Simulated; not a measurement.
**As2H3 (doublet): one geometry, many settings at distance As1–As2 = 5.447 Å**

What do other methods and options give for As2H3 (doublet) at this geometry, and how long do they take?

Method: the settings change from run to run; program: unnamed code, Gaussian basis.

34 further runs of the same task are left out: 5 for a known fault of the program, 22 that didn't finish, 7 set aside as unsound or not needed.

### 1 The geometry

The geometry derives from a PBE0/def2-TZVP stationary point (not a proven minimum). One bond is set to the value named and the two fragments are kept rigid. No spin-orbit coupling is included. The filled d shell of As may be among the frozen orbitals whatever the setting's name suggests; the logs give the count.

5 atoms, charge 0, spin multiplicity 2.

Atoms are counted from 1 here; the program's logs count them from 0.

Bond lengths: As1–H3 1.524 Å, As1–H4 1.522 Å, As2–H5 1.528 Å. Angles: H3–As1–H4 92.9°.

### 2 MP2 on UHF/cc-pVDZ

in.yaml

```yaml
crystal:
  periodic: [false, false, false]
  atoms:
    - {symbol: As, position_ang: [0.434929, -0.108825, 2.128381]}
    - {symbol: As, position_ang: [0.287555, -0.263087, -3.314439]}
    - {symbol: H, position_ang: [-0.905544, 0.598868, 2.281986]}
    - {symbol: H, position_ang: [-0.188955, -1.488622, 2.281413]}
    - {symbol: H, position_ang: [0.372016, 1.261666, -3.377342]}
basis:
  gaussian: {orbitals: cc-pVDZ}
magnetization: {spin_polarized: true, initial_magnetization: 1}
correlation: {method: mp2, electrons: outside_noble_gas}
```

The run is started by

```bash
> dft run in.yaml --threads 1 --pin off --events-out ev --progress --plain --max-ram 2393MiB
```

The log of the run:

```text
Functional definition: HF
  name "HF"
  cite "Fock, Z. Phys. 61, 126 (1930) doi:10.1007/BF01340294"
  parent pbe
  exchange = exact_x
  correlation = 0
789 factors; integrals over basis functions are off by at most 1.3e-3 eV
mean field evaluation 1: about -121628.9771 eV, gradient 1.3e1 eV
mean field evaluation 2: about -121628.9772 eV, gradient 1.3e1 eV
mean field evaluation 4: about -121631.9424 eV, gradient 5.9e0 eV
mean field evaluation 8: about -121632.3299 eV, gradient 1.8e0 eV
mean field evaluation 16: about -121636.1291 eV, gradient 2.1e-5 eV
mean field evaluation 32: about -121630.1495 eV, gradient 3.7e0 eV
mean field evaluation 64: about -121635.6010 eV, gradient 1.6e0 eV
mean field evaluation 96: about -121632.1697 eV, gradient 1.9e0 eV
mean field evaluation 128: about -121635.6201 eV, gradient 2.0e-4 eV
mean field evaluation 160: about -121632.2200 eV, gradient 2.3e-4 eV
mean field -121636.12905335 eV, -4470.0452947810 hartree, gradient 2.6e-6 eV, S^2 1.778111; 10 other end points of the search recorded, 0 dependent functions left out
28 core orbitals not correlated: weight in the atoms' cores, before any rotation towards them, 1.000 or more for the frozen orbitals, at most 0.000 for the correlated occupied ones
reference -121636.12905335 eV, -4470.0452947810 hartree; 7, 6 occupied and 34, 35 virtual orbitals, 789 factors
second order -4.69121802 eV of doubles, -0.00000000 eV of singles
Total energy: -121640.82027137 eV, -4470.2176938635 hartree
```

Run time: 18 s. Hardware: 1 thread of Arm Neoverse V1, shared host.

From the report: ⟨S²⟩ of the determinant 1.778 (pure doublet: 0.75). The determinant is far from a pure spin state, so its energy mixes those of several spin states (harmless only where they are near-degenerate, as at dissociation).

### 3 BCCD on UHF/STO-3G

in.yaml: that of step 2 with these lines changed.

```diff
@@ -9,4 +9,4 @@
 basis:
-  gaussian: {orbitals: cc-pVDZ}
+  gaussian: {orbitals: STO-3G}
 magnetization: {spin_polarized: true, initial_magnetization: 1}
-correlation: {method: mp2, electrons: outside_noble_gas}
+correlation: {method: bccd, electrons: valence, diis_vectors: 1}
```

Same command.

The log of the run (excerpt; [...] marks lines left out):

```text
Functional definition: HF
  name "HF"
  cite "Fock, Z. Phys. 61, 126 (1930) doi:10.1007/BF01340294"
  parent pbe
[...]
383 factors; integrals over basis functions are off by at most 2.1e-5 eV
[...]
mean field -120280.80633652 eV, -4420.2381036083 hartree, gradient 8.8e-6 eV, S^2 1.771055; 13 other end points of the search recorded, 0 dependent functions left out
determinant -120280.80633652 eV, -4420.2381036083 hartree, with singles and doubles -120282.52661621 eV, -4420.3013227210 hartree
determinant -120279.95798652 eV, -4420.2069273210 hartree, with singles and doubles -120282.52225536 eV, -4420.3011624624 hartree
determinant -120279.95796393 eV, -4420.2069264906 hartree, with singles and doubles -120282.52210606 eV, -4420.3011569758 hartree
determinant -120279.95794491 eV, -4420.2069257917 hartree, with singles and doubles -120282.52210029 eV, -4420.3011567639 hartree
[...]
determinant -120279.95798652 eV, -4420.2069273210 hartree, with singles and doubles -120282.53524174 eV, -4420.3016397032 hartree
determinant -120279.95796393 eV, -4420.2069264906 hartree, with singles and doubles -120282.53524625 eV, -4420.3016398689 hartree
determinant -120279.95794491 eV, -4420.2069257917 hartree, with singles and doubles -120282.53524461 eV, -4420.3016398089 hartree
determinant -120279.95793456 eV, -4420.2069254114 hartree, with singles and doubles -120282.53524183 eV, -4420.3016397066 hartree
18 core orbitals not correlated: weight in the atoms' cores, before any rotation towards them, 1.000 or more for the frozen orbitals, at most 0.000 for the correlated occupied ones
reference -120280.80633652 eV, -4420.2381036083 hartree; 17, 16 occupied and 4, 5 virtual orbitals, 383 factors
second order -1.09345053 eV of doubles, -0.00000000 eV of singles
cycle   1  -1.72078976 eV  change   -4.4e-4 eV  update   1.2e-3
[...]
cycle   6  -1.72048657 eV  change   -1.3e-5 eV  update   8.0e-6
Total energy: -120282.52682309 eV, -4420.3013303235 hartree
```

Run time: 16 s. Hardware: 1 thread of Arm Neoverse V1, shared host.

From the report: ⟨S²⟩ of the determinant 1.771 (pure doublet: 0.75); correlation -1.7205 eV; largest double amplitude 0.10. The determinant is far from a pure spin state, so its energy mixes those of several spin states (harmless only where they are near-degenerate, as at dissociation).

### 4 CCSDT(Q) on UHF/STO-3G

in.yaml: that of step 3 with these lines changed.

```diff
@@ -9,4 +9,5 @@
 basis:
-  gaussian: {orbitals: STO-3G}
+  gaussian: {orbitals: STO-3G, point_charges: [{charge: 0.50, position_ang: [3.327, -0.084, 0.695]}]}
 magnetization: {spin_polarized: true, initial_magnetization: 1}
-correlation: {method: bccd, electrons: valence, diis_vectors: 1}
+correlation: {method: ccsdt_q, electrons: outside_noble_gas}
+output: {forces: true}
```

Launched as before.

The log of the run (excerpt; [...] marks lines left out):

```text
Functional definition: HF
  name "HF"
  cite "Fock, Z. Phys. 61, 126 (1930) doi:10.1007/BF01340294"
  parent pbe
[...]
434 factors; integrals over basis functions are off by at most 4.6e-8 eV
[...]
mean field -120280.97828459 eV, -4420.2444225832 hartree, gradient 2.7e-6 eV, S^2 1.771633; 16 other end points of the search recorded, 0 dependent functions left out
determinant -120280.97828459 eV, -4420.2444225832 hartree, with singles and doubles -120282.66900843 eV, -4420.3065555386 hartree
determinant -120280.12973554 eV, -4420.2132389810 hartree, with singles and doubles -120282.72708429 eV, -4420.3086897868 hartree
determinant -120280.12970215 eV, -4420.2132377539 hartree, with singles and doubles -120282.72722375 eV, -4420.3086949119 hartree
determinant -120280.12968826 eV, -4420.2132372434 hartree, with singles and doubles -120282.72716231 eV, -4420.3086926541 hartree
[...]
reference -120280.97828459 eV, -4420.2444225832 hartree; 7, 6 occupied and 4, 5 virtual orbitals, 434 factors
second order -1.06514501 eV of doubles, -0.00000000 eV of singles
cycle   1  -1.44059308 eV  change   -3.8e-1 eV  update   5.6e-2
[...]
cycle  11  -1.69304440 eV  change   -4.8e-8 eV  update   1.4e-6
perturbative correction 0.00001106 eV, 0.0000004066 hartree
[...]
Total energy: -120282.67131792 eV, -4420.3066404106 hartree
Atom 0 at     0.434929    -0.108825     2.128381 Å, force    -0.684453    -0.268822    -0.019114 eV/Å
Atom 1 at     0.287555    -0.263087    -3.314439 Å, force     0.043630     0.541629     0.000172 eV/Å
Atom 2 at    -0.905544     0.598868     2.281986 Å, force     0.612768    -0.354785    -0.039713 eV/Å
Atom 3 at    -0.188955    -1.488622     2.281413 Å, force     0.182065     0.596020    -0.017097 eV/Å
Atom 4 at     0.372016     1.261666    -3.377342 Å, force    -0.043978    -0.533147    -0.000477 eV/Å
Dipole moment:    -0.220997     0.074722     0.029917 e Å
```

It took 22 s on 1 thread of Arm Neoverse V1, shared host.

From the report: ⟨S²⟩ of the determinant 1.772 (pure doublet: 0.75); correlation -1.6930 eV; T1 0.006; largest double amplitude 0.10. The determinant is far from a pure spin state, so its energy mixes those of several spin states (harmless only where they are near-degenerate, as at dissociation).

### 5 MRCISD+Q(5,4)/STO-3G

in.yaml

```yaml
crystal:
  periodic: [false, false, false]
  atoms:
    - {symbol: As, position_ang: [0.434929, -0.108825, 2.128381]}
    - {symbol: As, position_ang: [0.287555, -0.263087, -3.314439]}
    - {symbol: H, position_ang: [-0.905544, 0.598868, 2.281986]}
    - {symbol: H, position_ang: [-0.188955, -1.488622, 2.281413]}
    - {symbol: H, position_ang: [0.372016, 1.261666, -3.377342]}
basis:
  gaussian: {orbitals: STO-3G}
magnetization: {spin_polarized: false, initial_magnetization: 1}
correlation: {method: fic_mrcisd_q, electrons: outside_noble_gas, active_space: {window: {electrons: 5, orbitals: 4}, states: [{multiplicity: 2, weights: [0.5, 1]}, {multiplicity: 4, weights: [1]}], root: 0}}
accuracy: high
```

Launched as before.

The log of the run (excerpt; [...] marks lines left out):

```text
Functional definition: HF
  name "HF"
  cite "Fock, Z. Phys. 61, 126 (1930) doi:10.1007/BF01340294"
  parent pbe
[...]
454 factors; integrals over basis functions are off by at most 1.6e-8 eV
[...]
mean field -120278.38615527 eV, -4420.1491635879 hartree, gradient 2.0e-8 eV, S^2 0.750000; 7 other end points of the search recorded, 0 dependent functions left out
reference -120278.38615527 eV, -4420.1491635879 hartree; 35, 34 occupied and 4, 5 virtual orbitals, 454 factors
state -120280.67959457 eV, -4420.2334459276 hartree
state -120279.14600562 eV, -4420.1770875733 hartree
contracted CI cycle   1: correlation 0.00000000 eV, 0.0000000000 hartree, residual 7.45e0 eV
contracted CI cycle   2: correlation -1.70751749 eV, -0.0627501104 hartree, residual 1.18e0 eV
contracted CI cycle   3: correlation -1.75096668 eV, -0.0643468388 hartree, residual 2.94e-1 eV
contracted CI cycle   4: correlation -1.75376606 eV, -0.0644497141 hartree, residual 8.48e-2 eV
[...]
contracted CI cycle   6: correlation -1.75387218 eV, -0.0644536137 hartree, residual 6.66e-3 eV
contracted CI cycle   7: correlation -1.75387348 eV, -0.0644536616 hartree, residual 2.21e-3 eV
contracted CI cycle   8: correlation -1.75387361 eV, -0.0644536665 hartree, residual 7.90e-4 eV
contracted CI cycle   9: correlation -1.75387363 eV, -0.0644536670 hartree, residual 2.44e-4 eV
contracted CI cycle  10: correlation -1.75387363 eV, -0.0644536671 hartree, residual 1.01e-4 eV
contracted CI cycle  11: correlation -1.75387363 eV, -0.0644536671 hartree, residual 4.26e-5 eV
contracted CI cycle  12: correlation -1.75387363 eV, -0.0644536671 hartree, residual 1.26e-5 eV
contracted CI cycle  13: correlation -1.75387363 eV, -0.0644536671 hartree, residual 4.33e-6 eV
state -120280.67942641 eV, -4420.2334397477 hartree; corrected -120282.53752622 eV, -4420.3017236566 hartree
WARN: 1 active orbitals are nearly empty or full. The corrections depend on them more than the energy does, and are more stable in an active space without them
Total energy: -120282.53784849 eV, -4420.3017354995 hartree
```

Run time: 5.5 s. Hardware: 1 thread of Arm Neoverse V1, shared host.

From the report: 24 determinants; active occupations (of the averaged states) 2.00, 1.00, 1.00, 1.00. The report marks this result as in doubt.

### 6 HF/def2-mTZVP

in.yaml

```yaml
crystal:
  periodic: [false, false, false]
  atoms:
    - {symbol: As, position_ang: [0.434929, -0.108825, 2.128381]}
    - {symbol: As, position_ang: [0.287555, -0.263087, -3.314439]}
    - {symbol: H, position_ang: [-0.905544, 0.598868, 2.281986]}
    - {symbol: H, position_ang: [-0.188955, -1.488622, 2.281413]}
    - {symbol: H, position_ang: [0.372016, 1.261666, -3.377342]}
basis:
  gaussian: {orbitals: def2-mTZVP}
magnetization: {spin_polarized: false, initial_magnetization: 1}
hamiltonian: {xc: hf}
output: {forces: true, orbitals: {seedname: orbitals}}
```

Launched as before.

The log of the run (excerpt; [...] marks lines left out):

```text
Functional definition: HF
  name "HF"
  cite "Fock, Z. Phys. 61, 126 (1930) doi:10.1007/BF01340294"
  parent pbe
[...]
857 factors; integrals over basis functions are off by at most 5.2e-4 eV
[...]
mean field -121635.35351055 eV, -4470.0167941090 hartree, gradient 9.5e-6 eV, S^2 0.750000; 2 other end points of the search recorded, 0 dependent functions left out
[...]
reference -121635.35351055 eV, -4470.0167941090 hartree; 35, 34 occupied and 46, 47 virtual orbitals, 857 factors
Total energy: -121635.35351055 eV, -4470.0167941090 hartree
Atom 0 at     0.434929    -0.108825     2.128381 Å, force    -0.174473    -0.034325     0.012769 eV/Å
Atom 1 at     0.287555    -0.263087    -3.314439 Å, force     0.008632     0.125481     0.003105 eV/Å
Atom 2 at    -0.905544     0.598868     2.281986 Å, force     0.132000    -0.078135    -0.012941 eV/Å
Atom 3 at    -0.188955    -1.488622     2.281413 Å, force     0.041459     0.111637    -0.008036 eV/Å
Atom 4 at     0.372016     1.261666    -3.377342 Å, force    -0.007618    -0.124658     0.005103 eV/Å
Dipole moment:    -0.086550     0.050966     0.013031 e Å
```

Run time: 8.5 s. Hardware: 1 thread of Arm Neoverse V1, shared host.

### 7 NEVPT2(9,6)/cc-pVDZ

in.yaml: that of step 6 with these lines changed.

```diff
@@ -9,5 +9,5 @@
 basis:
-  gaussian: {orbitals: def2-mTZVP}
+  gaussian: {orbitals: cc-pVDZ}
 magnetization: {spin_polarized: false, initial_magnetization: 1}
-hamiltonian: {xc: hf}
-output: {forces: true, orbitals: {seedname: orbitals}}
+correlation: {method: sc_nevpt2, electrons: outside_noble_gas, active_space: {window: {electrons: 9, orbitals: 6}}}
+accuracy: high
```

Same command.

The log of the run (excerpt; [...] marks lines left out):

```text
Functional definition: HF
  name "HF"
  cite "Fock, Z. Phys. 61, 126 (1930) doi:10.1007/BF01340294"
  parent pbe
[...]
1334 factors; integrals over basis functions are off by at most 2.0e-8 eV
[...]
mean field -121634.07017348 eV, -4469.9696323413 hartree, gradient 9.4e-8 eV, S^2 0.750000; 6 other end points of the search recorded, 0 dependent functions left out
reference -121634.07017348 eV, -4469.9696323413 hartree; 35, 34 occupied and 34, 35 virtual orbitals, 1334 factors
state -121635.87490170 eV, -4470.0359548803 hartree
state -121635.87490170 eV, -4470.0359548803 hartree; corrected -121640.64210885 eV, -4470.2111465118 hartree
WARN: 3 active orbitals are nearly empty or full. The corrections depend on them more than the energy does, and are more stable in an active space without them
Total energy: -121640.64210885 eV, -4470.2111465118 hartree
```

It took 31 s on 1 thread of Arm Neoverse V1, shared host.

From the report: 90 determinants; active occupations 2.00, 2.00, 2.00, 1.05, 1.00, 0.95. The report marks this result as in doubt.

### 8 BCCD on ROHF/cc-pVDZ

in.yaml: that of step 7 with these lines changed.

```diff
@@ -11,3 +11,4 @@
 magnetization: {spin_polarized: false, initial_magnetization: 1}
-correlation: {method: sc_nevpt2, electrons: outside_noble_gas, active_space: {window: {electrons: 9, orbitals: 6}}}
-accuracy: high
+correlation: {method: bccd, electrons: outside_noble_gas}
+scf: {lower_state_search: full}
+output: {forces: true}
```

Launched as before.

The log of the run (excerpt; [...] marks lines left out):

```text
Functional definition: HF
  name "HF"
  cite "Fock, Z. Phys. 61, 126 (1930) doi:10.1007/BF01340294"
  parent pbe
[...]
789 factors; integrals over basis functions are off by at most 1.3e-3 eV
[...]
mean field -121634.07007955 eV, -4469.9696288896 hartree, gradient 1.4e-8 eV, S^2 0.750000; 16 other end points of the search recorded, 0 dependent functions left out
[...]
determinant -121634.07007955 eV, -4469.9696288896 hartree, with singles and doubles -121640.60879343 eV, -4470.2099221927 hartree
determinant -121634.05956855 eV, -4469.9692426175 hartree, with singles and doubles -121640.60218263 eV, -4470.2096792502 hartree
determinant -121632.12415596 eV, -4469.8981175165 hartree, with singles and doubles -121640.64173039 eV, -4470.2111326037 hartree
determinant -121631.91334142 eV, -4469.8903702251 hartree, with singles and doubles -121640.31571678 eV, -4470.1991518242 hartree
[...]
reference -121632.12415596 eV, -4469.8981175165 hartree; 7, 6 occupied and 34, 35 virtual orbitals, 789 factors
second order -7.59898593 eV of doubles, -0.07466310 eV of singles
cycle   1  -10.53538740 eV  change   -6.5e-1 eV  update   1.2e-1
[...]
cycle  27  -9.89220301 eV  change    1.9e-8 eV  update   2.3e-8
WARN: these amplitudes may be one of several solutions (largest doubles amplitude 0.07, level shift 7.63 eV)
[...]
Total energy: -121642.01635897 eV, -4470.2616492720 hartree
Atom 0 at     0.434929    -0.108825     2.128381 Å, force     0.315687     0.128825    -0.060228 eV/Å
Atom 1 at     0.287555    -0.263087    -3.314439 Å, force    -0.011418    -0.202021     0.018441 eV/Å
Atom 2 at    -0.905544     0.598868     2.281986 Å, force    -0.169921    -0.001887     0.023720 eV/Å
Atom 3 at    -0.188955    -1.488622     2.281413 Å, force    -0.145946    -0.126926     0.025838 eV/Å
Atom 4 at     0.372016     1.261666    -3.377342 Å, force     0.011598     0.202010    -0.007771 eV/Å
Dipole moment:    -0.068720     0.029159     0.009831 e Å
```

It took 1.7 min on 1 thread of Arm Neoverse V1, shared host.

From the report: correlation -9.8922 eV; largest double amplitude 0.07. The report flags that the cluster equations may have other roots.

### 9 The runs in one table

 † marks a result that the program doubts.

| level | correlated | functions | energy (eV) | time |
| --- | --- | --- | --- | --- |
| MP2 on UHF/cc-pVDZ | outside noble gas | 69 | -121640.8203 | 18 s |
| BCCD on UHF/STO-3G | valence | 39 | -120282.5268 | 16 s |
| CCSDT(Q) on UHF/STO-3G (beside a point charge) | outside noble gas | 39 | -120282.6713 | 22 s |
| MRCISD+Q(5,4)/STO-3G (lowest root of an average) † | outside noble gas | 39 | -120282.5378 | 5.5 s |
| HF/def2-mTZVP |  | 81 | -121635.3535 | 8.5 s |
| NEVPT2(9,6)/cc-pVDZ † | outside noble gas | 69 | -121640.6421 | 31 s |
| BCCD on ROHF/cc-pVDZ † | outside noble gas | 69 | -121642.0164 | 1.7 min |

### 10 Results

| quantity | value |
| --- | --- |
| runs | 7 |
| quickest | MRCISD+Q(5,4)/STO-3G (lowest root of an average) †, 5.5 s |
| slowest | BCCD on ROHF/cc-pVDZ †, 1.7 min |

In words: Total energies in different bases, with other cores or another treatment of relativity can't be set against each other. BCCD on ROHF/cc-pVDZ † took 19 times as long as MRCISD+Q(5,4)/STO-3G (lowest root of an average) †; the jobs differ in more than the method.
